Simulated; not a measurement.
# HfB2 (P6/mmm): relaxations under a series of pressures, by script

How does HfB2 (P6/mmm) give way under pressure? A script is to give relaxations under a series of pressures; the system is HfB2 (P6/mmm).

Program: an electronic-structure code through its Python package. Level of theory: DFT PBE, plane waves, PAW. These are calculated values, not measurements.

## 1. The structure

Symmetry: P6/mmm, No. 191, hexagonal system. The conventional cell has a = 3.140 Å, b = 3.140 Å, c = 3.480 Å, α = 90.00°, β = 90.00°, γ = 120.00°. Around Hf (site symmetry 6/mmm) lie 12 B at 2.51 Å. B (site symmetry -6m2) is surrounded by 3 B at 1.81 Å and 6 Hf at 2.51 Å.

No structure file is read: the coordinates are typed or built in the script.

## 2. The code

Contents of compress_hfb2.py:

```python
"""Cell of HfB2 under pressure."""

import dft as az
import numpy as np
import pandas as pd

def edges_and_angles(cell):
    cell = np.asarray(cell)
    a, b, c = np.linalg.norm(cell, axis=1)
    cosines = cell[1] @ cell[2] / (b * c), cell[0] @ cell[2] / (a * c), cell[0] @ cell[1] / (a * b)
    return (a, b, c, *np.degrees(np.arccos(cosines)))


def main() -> None:
    lattice = az.Lattice.of(
        (3.14, 0.0, 0.0),
        (-1.57, 2.71932, 0.0),
        (0.0, 0.0, 3.48),
    )
    sites = [
        ("Hf", (0.0, 0.0, 0.0)),
        ("B", (1 / 3, 2 / 3, 0.5)),
        ("B", (2 / 3, 1 / 3, 0.5)),
    ]
    hfb2 = az.Crystal(lattice=lattice)
    for symbol, position in sites:
        hfb2 = hfb2.atom(symbol, position)

    model = (
        hfb2.calculation()
        .pseudopotentials("paw")
        .basis(450)  # plane waves up to this kinetic energy
        .kpoints(spacing=0.22)
        .occupations("Fermi-Dirac", width=0.15)  # the run then minimises F = E - TS
    )

    # H = F + PV, with 1 GPa A^3 = 1/160.21766 eV
    rows = []
    for pressure in [-2, 0, 2, 5, 10]:
        result = model.relax(cell=True, pressure=pressure, force_tolerance=0.05).run(threads=1)
        cell = result.lattice.cell_ang
        n_atoms = len(result.lattice.sites)
        volume = abs(np.linalg.det(cell)) / n_atoms
        enthalpy = result.report["free_energy_ev"] / n_atoms + pressure * volume / 160.21766
        rows.append((pressure, volume, enthalpy, *edges_and_angles(cell)))
        print(f"{pressure} GPa done: {volume:.4f} A^3/atom")

    table = pd.DataFrame(rows, columns=["P_GPa", "V_A3_atom", "H_eV_atom", "a", "b", "c", "alpha", "beta", "gamma"])
    print(table.round(4).to_string(index=False))
    p, v = np.array([row[0] for row in rows], float), np.array([row[1] for row in rows])
    print("mean bulk modulus between rows (GPa):", np.round(-np.diff(p) / np.diff(np.log(v)), 1))


if __name__ == "__main__":
    main()
```

## 3. Running it

On the command line:

```bash
$ python compress_hfb2.py
```

Log:

```text
-2 GPa done: 10.0408 A^3/atom
0 GPa done: 9.9592 A^3/atom
2 GPa done: 9.8811 A^3/atom
5 GPa done: 9.7680 A^3/atom
10 GPa done: 9.5938 A^3/atom
 P_GPa  V_A3_atom  H_eV_atom      a      b      c  alpha  beta  gamma
    -2    10.0408 -5345.5345 3.1530 3.1530 3.4988   90.0  90.0  120.0
     0     9.9592 -5345.4096 3.1452 3.1452 3.4876   90.0  90.0  120.0
     2     9.8811 -5345.2858 3.1377 3.1377 3.4768   90.0  90.0  120.0
     5     9.7680 -5345.1018 3.1267 3.1267 3.4612   90.0  90.0  120.0
    10     9.5938 -5344.7998 3.1095 3.1095 3.4372   90.0  90.0  120.0
mean bulk modulus between rows (GPa): [245.1 254.  260.6 277.8]
```

Run time: 41 s. Hardware: 1 thread of Intel Xeon 6975P-C (Granite Rapids), shared host; peak memory 0.51 GiB.

## 4. The engine's runs

From the records of these 5 runs:

```tsv
run	pressure asked (GPa)	energy from run 2 (meV/atom)	final volume (Å³/atom)	pressure (GPa)	SCF cycles in all	CPU time (s)
1	-2	0.50	10.04	-1.98	24	6.8
2	0	0.00	9.96	0.01	23	7
3	2	0.48	9.88	1.99	20	6.8
4	5	2.94	9.77	5.00	31	11
5	10	11.05	9.59	9.98	31	9.3
```

Energies are free energies F = E - TS of the smeared occupations. 

## 5. How the relaxation of run 1 went

Relaxation path:

```
step  energy from step 1 (eV/cell)  largest force component (eV/Å)  pressure (GPa)  volume (Å³)
   1                        0.0000                          0.0000            1.38        29.71
   2                        0.0036                          0.0000           -2.92        30.25
   3                        0.0013                          0.0000           -2.15        30.14
   4                        0.0010                          0.0000           -1.99        30.12
   5                        0.0008                          0.0000           -1.98        30.12
```

Step 1 is the start. Step 5 repeats the geometry before it on a plane-wave basis chosen anew for that cell, so its energy need not be comparable with the rows above.

«Before» is this run's own start.

|  | before | after | change |
| --- | --- | --- | --- |
| a (Å) | 3.140 | 3.153 | +0.4 % |
| b (Å) | 3.140 | 3.153 | +0.4 % |
| c (Å) | 3.480 | 3.499 | +0.5 % |
| volume (Å³/atom) | 9.90 | 10.04 | +1.4 % |
| shortest distance (Å) | 1.813 | 1.820 | +0.4 % |
| space group (0.01 Å) | P6/mmm | P6/mmm | same |

Forces and stress were held to the start's 24 operations: a distortion of lower symmetry was not tested.

Under a set pressure the enthalpy E + pV is minimised, so E itself may rise.

## 6. The relaxation of run 5, step by step

Relaxation path:

| step | energy from step 1 (eV/cell) | largest force component (eV/Å) | pressure (GPa) | volume (Å³) |
| --- | --- | --- | --- | --- |
| 1 | 0.0000 | 0.0000 | 1.38 | 29.71 |
| 2 | 0.0664 | 0.0000 | 14.02 | 28.37 |
| 3 | 0.0324 | 0.0000 | 10.09 | 28.78 |
| 4 | 0.0313 | 0.0000 | 9.88 | 28.79 |
| 5 | 0.0320 | 0.0000 | 10.00 | 28.78 |
| 6 | 0.0324 | 0.0000 | 9.98 | 28.78 |

Step 1 is the start. Step 6 repeats the geometry before it on a plane-wave basis chosen anew for that cell, so its energy need not be comparable with the rows above.

«Before» is this run's own start.

|  | before | after | change |
| --- | --- | --- | --- |
| a (Å) | 3.140 | 3.109 | -1.0 % |
| b (Å) | 3.140 | 3.109 | -1.0 % |
| c (Å) | 3.480 | 3.437 | -1.2 % |
| volume (Å³/atom) | 9.90 | 9.59 | -3.1 % |
| shortest distance (Å) | 1.813 | 1.795 | -1.0 % |
| space group (0.01 Å) | P6/mmm | P6/mmm | same |

Forces and stress were held to the start's 24 operations: a distortion of lower symmetry was not tested.

Under a set pressure the enthalpy E + pV is minimised, so E itself may rise.

## 7. Outcome

```
                                   quantity               value
bulk modulus between neighbouring pressures  245.1 to 277.8 GPa
                              runs compared                   5
                            range of energy      11.05 meV/atom
```

In words: The crystal stiffens as it is compressed. The volume falls from 10.04 Å³ an atom at -2 GPa to 9.59 at 10 GPa, by 4.5 %. Between -2 and 0 GPa, -V dP/dV is about 245 GPa, a mean over that step. In run 1, the volume grew by 1.4 % over 3 moves under the -2 GPa asked, and the space group stayed P6/mmm. In run 5, over 4 moves the cell shrank by 3.1 % in volume under the 10 GPa asked, and the space group stayed P6/mmm. Spin is left out of this run. At a fixed pressure a relaxation lowers the enthalpy F + PV, while F alone can rise. Spin-orbit coupling, which matters for elements this heavy, is left out. No functional is typed, so the default, PBE, holds. Symmetry holds the cell in this phase, so another phase that may be stable under pressure is not reached.
